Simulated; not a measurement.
# Ga: response to strain

Ga is deformed so: equal xx and yy strain of +2 %. What stress and forces result, by LAPW, PAW and all-electron datasets made for the crystal?

Method: DFT PBEsol, scalar-relativistic.

**1. Starting point**

The structure is orthorhombic, space group Cmce (No. 64). The conventional cell has a = 4.511 Å, b = 7.645 Å, c = 4.517 Å, α = 90.00°, β = 90.00°, γ = 90.00°. Ga (site symmetry m) is surrounded by 7 Ga at 2.44 to 2.79 Å.

As a file:

```
CELL_PARAMETERS angstrom
2.25535 -3.82240 0.00000
2.25535 3.82240 0.00000
0.00000 0.00000 4.51670
ATOMIC_POSITIONS crystal
Ga 0.15250 0.84750 0.07850
Ga 0.65250 0.34750 0.42150
Ga 0.84750 0.15250 0.92150
Ga 0.34750 0.65250 0.57850
```

Atoms are numbered in the order of the input: Ga1, Ga2, Ga3, Ga4.

**2. After the deformation**

Space group Cmce before, Cmce after.

**3. All-electron LAPW**

Contents of input.yaml:

```yaml
crystal:
  lattice:
    - [2.300457, -3.898848, 0.0]
    - [2.300457, 3.898848, 0.0]
    - [0.0, 0.0, 4.5167]
  atoms:
    - { symbol: Ga, position: [0.1525, 0.8475, 0.0785] }
    - { symbol: Ga, position: [0.6525, 0.3475, 0.4215] }
    - { symbol: Ga, position: [0.8475, 0.1525, 0.9215] }
    - { symbol: Ga, position: [0.3475, 0.6525, 0.5785] }
kpoints:
  mp_grid: { grid: [9, 9, 8] }
  band_path:
    path:
      - [0.0, 0.0, 0.0]
      - [-0.5, 0.5, 0.0]
      - [-0.337035342, 0.662964658, 0.0]
      - [0.337035342, 0.337035342, 0.0]
      - [0.0, 0.0, 0.0]
      - [0.0, 0.0, 0.5]
      - [0.337035342, 0.337035342, 0.5]
      - [-0.337035342, 0.662964658, 0.5]
      - [-0.5, 0.5, 0.5]
    npoints: 5
scf:
  occupations: { method: fermi_dirac, width: 0.05 }
hamiltonian:
  xc: pbesol
  pseudopotentials: { kind: all_electron, lapw: { basis_error: 0.001 } }
output:
  forces: true
  stress: true
  eigenvalues: true
```

Run with:

```console
> dft run input.yaml --threads 1 --pin off --max-ram 6144MiB --backend cpu --events-out ev --progress --plain --runs-dir out
```

Log (excerpt; [...] marks lines left out):

```text
LAPW: plane waves up to 9.046 Å⁻¹, error target 1.0e-3 eV per atom; small_component_spin mean_spin; Ga in spheres of 1.241 Å, 21 of its electrons in bands, Dirac shells []
[...]
Pseudopotentials: kind: all_electron
Pseudopotential: Ga, LAPW, valence charge 21, Koelling and Harmon's equation, gaussian nucleus
Functional definition: PBEsol
[...]
Crystal: 4 atoms, lattice volume = 81.022 Å³
Basis set: ecut = 311.73707995778943 eV, 1037 PW (Γ), exchange–correlation at level 2
Bands: 51, of which v1, the nominal top of the filled ones, is band 42 counted from 1 (41 counted from 0)
Symmetry: 8 space group operations
Space group: Cmce (ITA 64), of the structure as read, at distance tolerance 4.3e-5 Å
k-points: 125 of 648
[...]
SCF iter   1: F=—  HF=-211440.274949 eV  |F-HF|=—  |Δ(HF+E_count)|=         —  Δρ=1.86e-2  dr2=2.09e-1  ethr=2.47e-4  ⟨swp⟩=2.9  Hψ=39773  notcnv=0
[...]
the basis was enlarged: its passes take 117.4 KiB over the memory plan, 1 of 1 planned eigensolver slots
[...]
SCF iter   7: F=-211440.108118 eV  HF=-211440.108118 eV  |F-HF|=9.84e-9  |Δ(HF+E_count)|=   1.95e-7  Δρ=3.72e-6  dr2=7.82e-9  ethr=4.62e-10  ⟨swp⟩=3.0  Hψ=18686  notcnv=0
[...]
NSCF: frozen V_eff on 41 k-points
SCF converged after 7 iterations
Free energy (F): -211440.108118 eV
[...]
E sigma→0 (E₀):  -211440.103859 eV
Entropy (-TS):   -0.008519 eV (-2.130 meV/atom)
Fermi energy:    10.354663 eV
[...]
--- Forces (eV/Å), atoms counted from 1 ---
  atom   1  Ga     0.00000000    -0.35802416     0.08855354
  atom   2  Ga     0.00000000    -0.35802416    -0.08855354
  atom   3  Ga    -0.00000000     0.35802416    -0.08855354
  atom   4  Ga    -0.00000000     0.35802416     0.08855354
[...]
--- Stress (GPa, compression-positive) ---
       -3.304046       0.000000       0.000000
        0.000000      -2.855902       0.000000
        0.000000       0.000000      -3.206258
  P = ⅓ Tr σ = -3.1221 GPa (-31.221 kbar)
--- Band table (eV; the first three rows and the last of 125) ---
[...]
```

Wall time 37 s (1 thread of AMD EPYC 9R45 (Zen 5), shared host); peak memory 0.99 GiB.

Result: pressure -3.12 GPa; no gap; largest force 0.369 eV/Å.

**4. PAW with frozen cores**

Contents of input.yaml:

```yaml
crystal:
  lattice:
    - [2.300457, -3.898848, 0.0]
    - [2.300457, 3.898848, 0.0]
    - [0.0, 0.0, 4.5167]
  atoms:
    - { symbol: Ga, position: [0.1525, 0.8475, 0.0785] }
    - { symbol: Ga, position: [0.6525, 0.3475, 0.4215] }
    - { symbol: Ga, position: [0.8475, 0.1525, 0.9215] }
    - { symbol: Ga, position: [0.3475, 0.6525, 0.5785] }
kpoints:
  mp_grid: { grid: [9, 9, 8] }
scf:
  occupations: { method: fermi_dirac, width: 0.05 }
hamiltonian:
  xc: pbesol
  pseudopotentials: { kind: paw }
output:
  forces: true
  stress: true
  eigenvalues: true
  efg: { contact_densities: true }
```

Run with:

```console
> dft run input.yaml --threads 1 --pin off --max-ram 6144MiB --backend cpu --events-out ev --progress --plain --runs-dir out
```

Log (excerpt; [...] marks lines left out):

```text
[...]
Pseudopotentials: kind: paw
Pseudopotential: Ga, paw, valence charge 13, recommended cutoff 420 eV (normal)
Functional definition: PBEsol
[...]
Crystal: 4 atoms, lattice volume = 81.022 Å³
Basis set: ecut = 420 eV, 1589 PW (Γ), exchange–correlation on 64×64×64 points (8 copies of the dense FFT grid, shifted against one another)
Bands: 32, of which v1, the nominal top of the filled ones, is band 26 counted from 1 (25 counted from 0)
Symmetry: 8 space group operations
Space group: Cmce (ITA 64), of the structure as read, at distance tolerance 4.3e-5 Å
k-points: 125 of 648
[...]
SCF iter   1: F=—  HF=-14972.734845 eV  |F-HF|=—  |Δ(HF+E_count)|=         —  Δρ=1.87e-3  dr2=2.59e-3  ethr=1.77e-3  ⟨swp⟩=5.9  Hψ=15422  notcnv=0  defer=4
[...]
--- Stress (GPa, compression-positive) ---
       -3.334647       0.000000       0.000000
        0.000000      -2.866096       0.000000
        0.000000       0.000000      -3.235518
  P = ⅓ Tr σ = -3.1454 GPa (-31.454 kbar)
--- PAW observables at the nuclei: V_zz in 10²¹ V/m², potentials from the cell's mean, atoms counted from 1 ---
  atom   1  Ga V_zz =    -5.103206   η = 0.2108   by run symmetry: allowed
            electrostatic potential = -4131.662951 V   contact ρ = 187063.727201 e/Å³
  atom   2  Ga V_zz =    -5.103206   η = 0.2108   by run symmetry: allowed
            electrostatic potential = -4131.662951 V   contact ρ = 187063.727201 e/Å³
  atom   3  Ga V_zz =    -5.103206   η = 0.2108   by run symmetry: allowed
            electrostatic potential = -4131.662951 V   contact ρ = 187063.727201 e/Å³
  atom   4  Ga V_zz =    -5.103206   η = 0.2108   by run symmetry: allowed
            electrostatic potential = -4131.662951 V   contact ρ = 187063.727201 e/Å³
--- Band table (eV; the first three rows and the last of 125) ---
[...]
```

Wall time 4.3 s (1 thread of AMD EPYC 9R45 (Zen 5), shared host); peak memory 0.57 GiB.

Result: pressure -3.15 GPa; no gap; largest force 0.371 eV/Å; Vzz Ga1 -5.10 (η = 0.21) (10²¹ V/m²).

**5. All-electron PAW on datasets made for the crystal**

Edit input.yaml of step 4 so:

```diff
@@ -16,3 +16,3 @@
   xc: pbesol
-  pseudopotentials: { kind: paw }
+  pseudopotentials: { kind: all_electron, datasets: crystal }
 output:
```

Run with:

```console
> dft run input.yaml --threads 1 --pin off --max-ram 6144MiB --backend cpu --events-out ev --progress --plain --runs-dir out
```

Log (excerpt; [...] marks lines left out):

```text
[...]
Pseudopotentials: kind: all_electron
Pseudopotential: Ga, paw, valence charge 13, recommended cutoff 300 eV (normal), Koelling and Harmon's equation, gaussian nucleus
Functional definition: PBEsol
[...]
Crystal: 4 atoms, lattice volume = 81.022 Å³
Basis set: ecut = 300 eV, 941 PW (Γ), exchange–correlation on 54×54×54 points (8 copies of the dense FFT grid, shifted against one another)
Bands: 32, of which v1, the nominal top of the filled ones, is band 26 counted from 1 (25 counted from 0)
Symmetry: 8 space group operations
Space group: Cmce (ITA 64), of the structure as read, at distance tolerance 4.3e-5 Å
k-points: 125 of 648
[...]
SCF iter   1: F=—  HF=-211440.180695 eV  |F-HF|=—  |Δ(HF+E_count)|=         —  Δρ=2.54e-2  dr2=4.69e-1  ethr=9.71e-4  ⟨swp⟩=3.6  Hψ=20209  notcnv=0
[...]
--- Stress (GPa, compression-positive) ---
       -3.307228       0.000000       0.000000
        0.000000      -2.856611       0.000000
        0.000000       0.000000      -3.208750
  P = ⅓ Tr σ = -3.1242 GPa (-31.242 kbar)
--- PAW observables at the nuclei: V_zz in 10²¹ V/m², potentials from the cell's mean, atoms counted from 1 ---
  atom   1  Ga V_zz =    -5.128883   η = 0.2074   by run symmetry: allowed
            electrostatic potential = -4130.042409 V   contact ρ = 187131.729482 e/Å³
  atom   2  Ga V_zz =    -5.128883   η = 0.2074   by run symmetry: allowed
            electrostatic potential = -4130.042409 V   contact ρ = 187131.729482 e/Å³
  atom   3  Ga V_zz =    -5.128883   η = 0.2074   by run symmetry: allowed
            electrostatic potential = -4130.042409 V   contact ρ = 187131.729482 e/Å³
  atom   4  Ga V_zz =    -5.128883   η = 0.2074   by run symmetry: allowed
            electrostatic potential = -4130.042409 V   contact ρ = 187131.729482 e/Å³
--- Band table (eV; the first three rows and the last of 125) ---
[...]
```

Run time: 13 s. Hardware: 1 thread of AMD EPYC 9R45 (Zen 5), shared host; peak memory 0.98 GiB.

This run gives: pressure -3.12 GPa; no gap; largest force 0.369 eV/Å; Vzz Ga1 -5.13 (η = 0.21) (10²¹ V/m²).

**6. Stress and forces compared**

Stress (GPa, compression positive):

```csv
method,xx,yy,zz,yz,xz,xy
LAPW,-3.30,-2.86,-3.21,0.00,0.00,0.00
PAW,-3.33,-2.87,-3.24,0.00,0.00,0.00
crystal datasets,-3.31,-2.86,-3.21,0.00,0.00,0.00
```

Forces (eV/Å):

```
atom  LAPW x  LAPW y  LAPW z  PAW x   PAW y   PAW z  crystal datasets x  crystal datasets y  crystal datasets z
 Ga1   0.000  -0.358   0.089  0.000  -0.360   0.089               0.000              -0.358               0.089
 Ga2   0.000  -0.358  -0.089  0.000  -0.360  -0.089               0.000              -0.358              -0.089
 Ga3   0.000   0.358  -0.089  0.000   0.360  -0.089               0.000               0.358              -0.089
 Ga4   0.000   0.358   0.089  0.000   0.360   0.089               0.000               0.358               0.089
```

```
          method  pressure (GPa)  largest force (eV/Å)  Vzz Ga1 (10²¹ V/m²)  SCF cycles, all passes
            LAPW           -3.12                 0.369                    –                       7
             PAW           -3.15                 0.371                -5.10                       7
crystal datasets           -3.12                 0.369                -5.13                       9
```

**7. Summary of results**

| quantity | value |
| --- | --- |
| pressure | LAPW -3.12, PAW -3.15, crystal datasets -3.12 GPa |
| largest shear or deviatoric stress (LAPW) | 0.27 GPa |

What this shows: The largest part of the stress beyond the pressure is 0.27 GPa in size, in the yy component; the atoms are carried along and not relaxed. No run of the undeformed cell stands beside it, so the pressure holds what the given cell had before the change. PAW: stress within 0.03 GPa of LAPW, forces within 2 meV/Å. Crystal datasets: stress within 0.01 GPa of LAPW, forces within 1 meV/Å.
